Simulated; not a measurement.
# C3H12BNSi: single points with varied inputs, part 2 of 2

Gaussian basis; the settings change from run to run. The steps go on from the part before.

### 7 r2SCAN50/aug-cc-pVDZ

Options: D4 dispersion.

Input file in.yaml:

```yaml
crystal:
  periodic: [false, false, false]
  atoms:
    - {symbol: B, position_ang: [-0.457188, -1.549408, -0.700040]}
    - {symbol: N, position_ang: [0.228491, -0.470262, -0.145742]}
    - {symbol: C, position_ang: [1.473606, 0.011934, -0.753766]}
    - {symbol: C, position_ang: [1.228301, 1.063762, -1.818202]}
    - {symbol: Si, position_ang: [-0.282376, 0.386704, 1.298684]}
    - {symbol: C, position_ang: [-1.939327, -0.174798, 1.922041]}
    - {symbol: H, position_ang: [-1.485703, -1.921311, -0.212934]}
    - {symbol: H, position_ang: [-0.000654, -2.099640, -1.664903]}
    - {symbol: H, position_ang: [2.124283, 0.418967, 0.029849]}
    - {symbol: H, position_ang: [2.001048, -0.841949, -1.185769]}
    - {symbol: H, position_ang: [0.628191, 0.647863, -2.630590]}
    - {symbol: H, position_ang: [2.174023, 1.417699, -2.235897]}
    - {symbol: H, position_ang: [0.694810, 1.923593, -1.407050]}
    - {symbol: H, position_ang: [0.768785, 0.190133, 2.337379]}
    - {symbol: H, position_ang: [-0.309658, 1.844367, 0.987939]}
    - {symbol: H, position_ang: [-2.717856, -0.028567, 1.171028]}
    - {symbol: H, position_ang: [-2.202371, 0.410696, 2.807405]}
    - {symbol: H, position_ang: [-1.926405, -1.229796, 2.200568]}
basis:
  gaussian: {orbitals: aug-cc-pVDZ}
hamiltonian: {xc: {name: r2SCAN50}, dispersion: d4}
```

Command:

```
$ dft run in.yaml --threads 4 --pin off --events-out ev --progress --plain --max-ram 11315MiB
```

The log of the run, cut to the lines that bear on the results:

```text
Functional definition: r2SCAN50
  name "r2SCAN50"
  cite "Bursch, Neugebauer, Ehlert & Grimme, J. Chem. Phys. 156, 134105 (2022) doi:10.1063/5.0086040"
  cite "Furness, Kaplan, Ning, Perdew & Sun, J. Phys. Chem. Lett. 11, 8208 (2020) doi:10.1021/acs.jpclett.0c02405"
  cite "Furness, Kaplan, Ning, Perdew & Sun, J. Phys. Chem. Lett. 11, 9248 (2020) doi:10.1021/acs.jpclett.0c03077"
  parent r2scan
[...]
2462 factors; their error is unknown
[...]
mean field -13347.63050936 eV, -490.5163738701 hartree, gradient 4.6e-5 eV, S^2 0.000000; 0 other end points of the search recorded, 0 dependent functions left out
reference -13347.63053363 eV, -490.5163747620 hartree; 28, 28 occupied and 222, 222 virtual orbitals, 2462 factors
Total energy: -13347.76950967 eV, -490.5214820374 hartree
```

Wall time 10 s (4 threads of Arm Neoverse V2, shared host).

### 8 B3LYP5/STO-3G

Options: coordinates scaled by 1.25, a grid of angular degree 47, finite nuclei, high accuracy.

Input file in.yaml:

```yaml
crystal:
  periodic: [false, false, false]
  atoms:
    - {symbol: B, position_ang: [-0.571485, -1.936760, -0.875050]}
    - {symbol: N, position_ang: [0.285614, -0.587827, -0.182177]}
    - {symbol: C, position_ang: [1.842007, 0.014918, -0.942207]}
    - {symbol: C, position_ang: [1.535376, 1.329702, -2.272753]}
    - {symbol: Si, position_ang: [-0.352970, 0.483381, 1.623355]}
    - {symbol: C, position_ang: [-2.424158, -0.218497, 2.402551]}
    - {symbol: H, position_ang: [-1.857129, -2.401639, -0.266168]}
    - {symbol: H, position_ang: [-0.000817, -2.624550, -2.081129]}
    - {symbol: H, position_ang: [2.655354, 0.523708, 0.037312]}
    - {symbol: H, position_ang: [2.501310, -1.052436, -1.482211]}
    - {symbol: H, position_ang: [0.785239, 0.809829, -3.288238]}
    - {symbol: H, position_ang: [2.717528, 1.772124, -2.794871]}
    - {symbol: H, position_ang: [0.868513, 2.404492, -1.758813]}
    - {symbol: H, position_ang: [0.960982, 0.237667, 2.921724]}
    - {symbol: H, position_ang: [-0.387073, 2.305459, 1.234923]}
    - {symbol: H, position_ang: [-3.397320, -0.035709, 1.463785]}
    - {symbol: H, position_ang: [-2.752964, 0.513370, 3.509256]}
    - {symbol: H, position_ang: [-2.408007, -1.537245, 2.750710]}
basis:
  gaussian: {orbitals: STO-3G, final_grid: {core_spheres: 20, valence_spheres: 16, degree: 47}, nuclear_model: gaussian}
hamiltonian: {xc: {name: B3LYP5}}
accuracy: high
```

Launched as before.

The log of the run, cut to the lines that bear on the results:

```text
Functional definition: B3LYP5
  name "B3LYP5"
  cite "Stephens, Devlin, Chabalowski & Frisch, J. Phys. Chem. 98, 11623 (1994) doi:10.1021/j100096a001"
  cite "Becke, Phys. Rev. A 38, 3098 (1988) doi:10.1103/PhysRevA.38.3098"
  cite "Lee, Yang & Parr, Phys. Rev. B 37, 785 (1988) doi:10.1103/PhysRevB.37.785"
  cite "Vosko, Wilk & Nusair, Can. J. Phys. 58, 1200 (1980) doi:10.1139/p80-159"
[...]
969 factors; integrals over basis functions are off by at most 2.0e-8 eV
[...]
mean field -13171.36569153 eV, -484.0387612912 hartree, gradient 2.8e-8 eV, S^2 0.000000; 0 other end points of the search recorded, 0 dependent functions left out
reference -13171.36575043 eV, -484.0387634560 hartree; 28, 28 occupied and 18, 18 virtual orbitals, 969 factors
Total energy: -13171.36575043 eV, -484.0387634560 hartree
```

Wall time 1.5 s (4 threads of Arm Neoverse V2, shared host).

### 9 wB97X/x2c-TZVPPall

Set apart from the defaults: a grid of angular degree 47, the search for lower states set to light.

Input file in.yaml:

```yaml
crystal:
  periodic: [false, false, false]
  atoms:
    - {symbol: B, position_ang: [-0.457188, -1.549408, -0.700040]}
    - {symbol: N, position_ang: [0.228491, -0.470262, -0.145742]}
    - {symbol: C, position_ang: [1.473606, 0.011934, -0.753766]}
    - {symbol: C, position_ang: [1.228301, 1.063762, -1.818202]}
    - {symbol: Si, position_ang: [-0.282376, 0.386704, 1.298684]}
    - {symbol: C, position_ang: [-1.939327, -0.174798, 1.922041]}
    - {symbol: H, position_ang: [-1.485703, -1.921311, -0.212934]}
    - {symbol: H, position_ang: [-0.000654, -2.099640, -1.664903]}
    - {symbol: H, position_ang: [2.124283, 0.418967, 0.029849]}
    - {symbol: H, position_ang: [2.001048, -0.841949, -1.185769]}
    - {symbol: H, position_ang: [0.628191, 0.647863, -2.630590]}
    - {symbol: H, position_ang: [2.174023, 1.417699, -2.235897]}
    - {symbol: H, position_ang: [0.694810, 1.923593, -1.407050]}
    - {symbol: H, position_ang: [0.768785, 0.190133, 2.337379]}
    - {symbol: H, position_ang: [-0.309658, 1.844367, 0.987939]}
    - {symbol: H, position_ang: [-2.717856, -0.028567, 1.171028]}
    - {symbol: H, position_ang: [-2.202371, 0.410696, 2.807405]}
    - {symbol: H, position_ang: [-1.926405, -1.229796, 2.200568]}
basis:
  gaussian: {orbitals: x2c-TZVPPall, final_grid: {core_spheres: 20, valence_spheres: 16, degree: 47}}
hamiltonian: {xc: {name: wB97X}}
scf: {lower_state_search: light}
output: {forces: true}
```

Same command.

The log of the run:

```text
Functional definition: wB97X
  name "wB97X"
  cite "Chai & Head-Gordon, J. Chem. Phys. 128, 084106 (2008) doi:10.1063/1.2834918"
  cite "Becke, J. Chem. Phys. 107, 8554 (1997) doi:10.1063/1.475007"
  parameter omega = 0.3/bohr
  parameter cx = 0.157706
  parameter cx1 = 0.726479
  parameter cx2 = 1.04760
  parameter cx3 = -5.70635
  parameter cx4 = 13.2794
  parameter css1 = -4.33879
  parameter css2 = 18.2308
  parameter css3 = -31.7430
  parameter css4 = 17.2901
  parameter cos1 = 2.37031
  parameter cos2 = -11.3995
  parameter cos3 = 6.58405
  parameter cos4 = -3.78132
  # The coefficients of nought are those of the uniform gas.
  exchange = spin_sum(e_x_unif_sr(omega)*poly(b97_u_x, 1 - cx, cx1, cx2, cx3, cx4)) + cx*exact_x_sr(omega)
      + exact_x_lr(omega)
  correlation = spin_sum(e_c_pw_same_spin*poly(b97_u_same, 1, css1, css2, css3, css4))
      + integral(e_c_pw_opposite_spin*poly(b97_u_opposite, 1, cos1, cos2, cos3, cos4))
1875 factors; their error is unknown
497 factors; integrals over basis functions are off by at most 1.0e-5 eV
mean field evaluation 1: about -13364.9112 eV, gradient 5.8e1 eV
mean field evaluation 2: about -13366.7657 eV, gradient 5.1e1 eV
mean field evaluation 4: about -13372.0948 eV, gradient 2.7e0 eV
mean field evaluation 8: about -13372.1167 eV, gradient 8.5e-2 eV
mean field evaluation 16: about -13372.0964 eV, gradient 1.7e-4 eV
mean field -13372.09635520 eV, -491.4154771213 hartree, gradient 6.8e-5 eV, S^2 0.000000; 0 other end points of the search recorded, 0 dependent functions left out
the calculation of the forces begins
reference -13372.09630946 eV, -491.4154754402 hartree; 28, 28 occupied and 337, 337 virtual orbitals, 1875 factors
Total energy: -13372.09630946 eV, -491.4154754402 hartree
Relativity: scalar
Atom 0 at    -0.457188    -1.549408    -0.700040 Å, force    -0.031308    -0.082364    -0.064235 eV/Å
Atom 1 at     0.228491    -0.470262    -0.145742 Å, force    -0.055474     0.058524     0.119152 eV/Å
Atom 2 at     1.473606     0.011934    -0.753766 Å, force     0.136771    -0.071577     0.034139 eV/Å
Atom 3 at     1.228301     1.063762    -1.818202 Å, force     0.009376     0.093825    -0.108424 eV/Å
Atom 4 at    -0.282376     0.386704     1.298684 Å, force     0.039406     0.054117     0.048322 eV/Å
Atom 5 at    -1.939327    -0.174798     1.922041 Å, force    -0.015333     0.008881     0.023486 eV/Å
Atom 6 at    -1.485703    -1.921311    -0.212934 Å, force     0.008144    -0.004072    -0.010341 eV/Å
Atom 7 at    -0.000654    -2.099640    -1.664903 Å, force    -0.014428     0.004214     0.010580 eV/Å
Atom 8 at     2.124283     0.418967     0.029849 Å, force    -0.022852    -0.023633    -0.047119 eV/Å
Atom 9 at     2.001048    -0.841949    -1.185769 Å, force    -0.015267     0.055054     0.021130 eV/Å
Atom 10 at     0.628191     0.647863    -2.630590 Å, force     0.025793     0.017604     0.033890 eV/Å
Atom 11 at     2.174023     1.417699    -2.235897 Å, force    -0.056789    -0.015561     0.016557 eV/Å
Atom 12 at     0.694810     1.923593    -1.407050 Å, force     0.019502    -0.034058    -0.014358 eV/Å
Atom 13 at     0.768785     0.190133     2.337379 Å, force    -0.061462     0.013949    -0.054454 eV/Å
Atom 14 at    -0.309658     1.844367     0.987939 Å, force     0.004387    -0.074240     0.013651 eV/Å
Atom 15 at    -2.717856    -0.028567     1.171028 Å, force     0.035327    -0.013315     0.044811 eV/Å
Atom 16 at    -2.202371     0.410696     2.807405 Å, force     0.004235    -0.042877    -0.053130 eV/Å
Atom 17 at    -1.926405    -1.229796     2.200568 Å, force    -0.010027     0.055529    -0.013657 eV/Å
Dipole moment:     0.072691     0.169521     0.066265 e Å
```

Wall time 19 s (4 threads of Arm Neoverse V2, shared host); peak memory 1.8 GiB.

Largest force 0.158 eV/Å, dipole 0.94 D.

### 10 B97/6-31++G**

Options: charge +1, multiplicity 2.

in.yaml, as its differences from that of step 9:

```diff
@@ -22,5 +22,5 @@
 basis:
-  gaussian: {orbitals: x2c-TZVPPall, final_grid: {core_spheres: 20, valence_spheres: 16, degree: 47}}
-hamiltonian: {xc: {name: wB97X}}
-scf: {lower_state_search: light}
-output: {forces: true}
+  gaussian: {orbitals: "6-31++G**"}
+total_charge: 1
+magnetization: {spin_polarized: true, initial_magnetization: 1}
+hamiltonian: {xc: {name: B97}}
```

The command is unchanged.

The log of the run, cut to the lines that bear on the results:

```text
Functional definition: B97
  name "B97"
  cite "Becke, J. Chem. Phys. 107, 8554 (1997) doi:10.1063/1.475007"
[...]
      + integral(e_c_pw_opposite_spin*poly(b97_u_opposite, cos0, cos1, cos2))
1945 factors; their error is unknown
[...]
mean field -13340.02347167 eV, -490.2368203912 hartree, gradient 2.7e-5 eV, S^2 0.754808; 4 other end points of the search recorded, 0 dependent functions left out
reference -13340.02353719 eV, -490.2368227990 hartree; 28, 27 occupied and 162, 163 virtual orbitals, 1945 factors
Total energy: -13340.02353719 eV, -490.2368227990 hartree
```

Run time: 18 s. Hardware: 4 threads of Arm Neoverse V2, shared host; peak memory 0.97 GiB.

⟨S²⟩ 0.755.

### 11 All runs side by side

```csv
level,charge,multiplicity,geometry,functions,energy (eV),time
B2PLYP/STO-3G,0,1,relaxed,46,-13181.269,2.3 s
BHLYP/x2c-TZVPPall,0,1,relaxed,365,-13370.643,18 s
B2GP-PLYP/aug-cc-pVTZ,0,1,relaxed,556,-13344.219,76 s
PBE0-DH/def2-mTZVP,0,1,relaxed,153,-13342.512,9.5 s
wB97X/def2-TZVPD,0,1,relaxed,336,-13353.216,14 s
r2SCAN50/aug-cc-pVDZ,0,1,relaxed,250,-13347.770,10 s
B3LYP5/STO-3G,0,1,scaled,46,-13171.366,1.5 s
wB97X/x2c-TZVPPall,0,1,relaxed,365,-13372.096,19 s
B97/6-31++G**,1,2,relaxed,190,-13340.024,18 s
```

### 12 Outcome

The summary covers parts 1 to 2.

```
                                         quantity                        value
                                             runs                            9
                                         quickest         B3LYP5/STO-3G, 1.5 s
                                          slowest  B2GP-PLYP/aug-cc-pVTZ, 76 s
spread of total energies, same state and geometry                     190.8 eV
                  dipole, same state and geometry               0.90 to 2.13 D
```

**Reading.** B2GP-PLYP/aug-cc-pVTZ took 50 times as long as B3LYP5/STO-3G. The jobs differ in tasks and options as well as level. The totals spread over 191 eV; they can't be compared across methods or bases. Some of these runs are scalar-relativistic and others not, which shifts the totals of all-electron atoms past neon by several eV an atom and more; core potentials, where a basis has them, take the core out of the total altogether. At the PBE0-D4/def2-TZVP geometry and in the same state, the sound runs without point charges leave forces up to 2.13 eV/Å (B2PLYP/STO-3G). At that geometry and state the dipole changes by 136 % between the lowest and highest value.
